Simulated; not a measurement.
## Molecular dynamics of Li3V4O4F12

Input file:

```yaml
accuracy: low
crystal:
  lattice:
    - [5.436318, 0.0, 0.0]
    - [0.0, 5.167871, 0.0]
    - [-3.950633, 0.0, 11.835121]
  atoms:
    - { symbol: Li, position: [1.04018144, 0.1576895, 0.74941264] }
    - { symbol: Li, position: [0.97303202, 0.74955979, 0.25611339] }
    - { symbol: Li, position: [0.45377693, 0.75096287, 0.22482276] }
    - { symbol: V, position: [0.98443036, 0.50054172, 0.50710069], spin: 1.5 }
    - { symbol: V, position: [0.99769188, 0.45620462, 0.00158325], spin: 1.5 }
    - { symbol: V, position: [0.50718078, 0.98452845, 0.48737722], spin: 1.5 }
    - { symbol: V, position: [0.52111648, -0.00832375, 0.99504156], spin: 1.5 }
    - { symbol: O, position: [0.69714652, 0.62381579, 0.50328058] }
    - { symbol: O, position: [0.79174498, 0.27027453, 0.03805425] }
    - { symbol: O, position: [0.37688254, 0.0853578, 0.86555969] }
    - { symbol: O, position: [0.40951768, 0.92578415, 0.35173934] }
    - { symbol: F, position: [0.90970007, 0.33758295, 0.85688931] }
    - { symbol: F, position: [0.77546093, 0.75243542, 0.96022014] }
    - { symbol: F, position: [0.91702898, 0.52957402, 0.35384408] }
    - { symbol: F, position: [0.82581017, 0.15002032, 0.48694684] }
    - { symbol: F, position: [0.70514155, -0.02553887, 0.64319249] }
    - { symbol: F, position: [0.68024214, 0.90100291, 0.16083569] }
    - { symbol: F, position: [0.29336225, 0.66393881, 0.99155539] }
    - { symbol: F, position: [0.28390709, 0.26762178, 0.48784186] }
    - { symbol: F, position: [0.21472665, 0.79265109, 0.53013346] }
    - { symbol: F, position: [0.12024005, 0.4214139, 0.65916508] }
    - { symbol: F, position: [0.29288294, 0.18691504, 0.05559216] }
    - { symbol: F, position: [0.1392971, 0.61852969, 0.1514431] }
magnetization:
  spin_polarized: true
basis:
  ecutwfc: 420.0
kpoints:
  mp_grid: { grid: [2, 2, 1] }
hamiltonian:
  xc: pbe
scf:
  occupations: { method: fermi_dirac, width: 0.05 }
  lower_state_search: "off"
md:
  timestep: 1
  n_steps: 210
  ensemble: nvt_langevin
  temperature: 650.0
  initial_velocities: maxwell_boltzmann
  seed: 680126
  friction: 0.01
```

Launched with:

```bash
$ dft run input.yaml --threads 2 --pin off --max-ram 5120MiB --backend cpu --events-out ev --progress --plain --runs-dir out
```

It goes on from the last frame of an earlier run, with new velocities.

Output, in part (step lines):

```
md step     0: t =     0.00 fs  T =   621.7 K  F+E_penalty+E_count = -24252.70364861 eV  E_kin = 1.848418 eV  (39 SCF iters)
md step     1: t =     1.00 fs  T =   643.2 K  F+E_penalty+E_count = -24252.73022708 eV  E_kin = 1.912129 eV  (21 SCF iters)
md step     2: t =     2.00 fs  T =   644.8 K  F+E_penalty+E_count = -24252.73631405 eV  E_kin = 1.916889 eV  (18 SCF iters)
md step     3: t =     3.00 fs  T =   660.4 K  F+E_penalty+E_count = -24252.72025293 eV  E_kin = 1.963504 eV  (20 SCF iters)
md step     4: t =     4.00 fs  T =   638.7 K  F+E_penalty+E_count = -24252.68372853 eV  E_kin = 1.898713 eV  (21 SCF iters)
md step     5: t =     5.00 fs  T =   624.0 K  F+E_penalty+E_count = -24252.63110089 eV  E_kin = 1.855020 eV  (17 SCF iters)
md step     6: t =     6.00 fs  T =   617.4 K  F+E_penalty+E_count = -24252.56226952 eV  E_kin = 1.835628 eV  (16 SCF iters)
md step     7: t =     7.00 fs  T =   614.5 K  F+E_penalty+E_count = -24252.47770862 eV  E_kin = 1.826859 eV  (18 SCF iters)
[... lines left out ...]
md step   210: t =   210.00 fs  T =   513.5 K  F+E_penalty+E_count = -24251.72616229 eV  E_kin = 1.526509 eV  (14 SCF iters)
```

The steps, from the saved trajectory:

```csv
time (fs),T (K),potential energy less start (eV)
0,622,0.000
7,614,0.226
14,567,0.624
21,590,0.756
28,578,1.080
35,546,0.951
42,692,0.592
49,722,0.582
56,713,0.524
63,728,0.386
70,578,0.668
77,483,0.979
84,517,1.032
91,606,0.925
98,621,0.721
105,636,0.617
112,560,0.698
119,507,0.823
126,584,0.678
133,606,0.568
140,505,0.819
147,559,0.770
154,660,0.380
161,674,0.248
168,470,0.512
175,404,0.773
182,537,0.674
189,530,0.813
196,461,1.011
203,527,0.946
210,513,0.977
```

All steps were run. The mean temperature of the second half is 16 % below the set value. A run of 0.21 ps of so small a system gives no equilibrium averages. No Hubbard correction was used and the magnetic state wasn't searched. Limits of this set-up: coarse k mesh, a small cell, in which the defect meets its images, low accuracy level.

Mean squared displacements from the first frame to the last, about the centre of mass: Li 0.78 Å², V 0.05 Å², O 0.09 Å², F 0.12 Å².

Last frame:

```xyz
23
Lattice="5.4363 0.0000 0.0000 0.0000 5.1679 0.0000 -3.9506 0.0000 11.8351" Properties=species:S:1:pos:R:3
Li 2.703 0.783 8.897
Li 3.564 3.202 2.729
Li 0.687 4.441 2.135
V 3.509 2.440 6.091
V 5.271 2.407 -0.053
V 0.801 4.792 5.936
V -1.120 0.097 11.792
O 2.091 3.468 6.124
O 4.183 1.126 0.630
O -1.409 0.529 10.204
O 0.860 4.597 4.348
F 1.277 1.573 10.170
F 0.097 3.832 11.369
F 3.936 2.667 4.358
F 2.508 1.032 5.335
F 1.454 0.057 7.697
F 2.737 4.544 1.758
F -2.741 3.627 11.466
F -0.150 1.459 6.193
F -0.797 4.031 6.478
F -2.115 2.130 7.834
F 1.243 0.939 0.734
F -0.010 2.974 1.851
```

Time of the run: 32 min on 2 threads of Intel(R) Xeon(R) 6975P-C (Granite Rapids), on a shared host, peak memory 0.99 GiB.
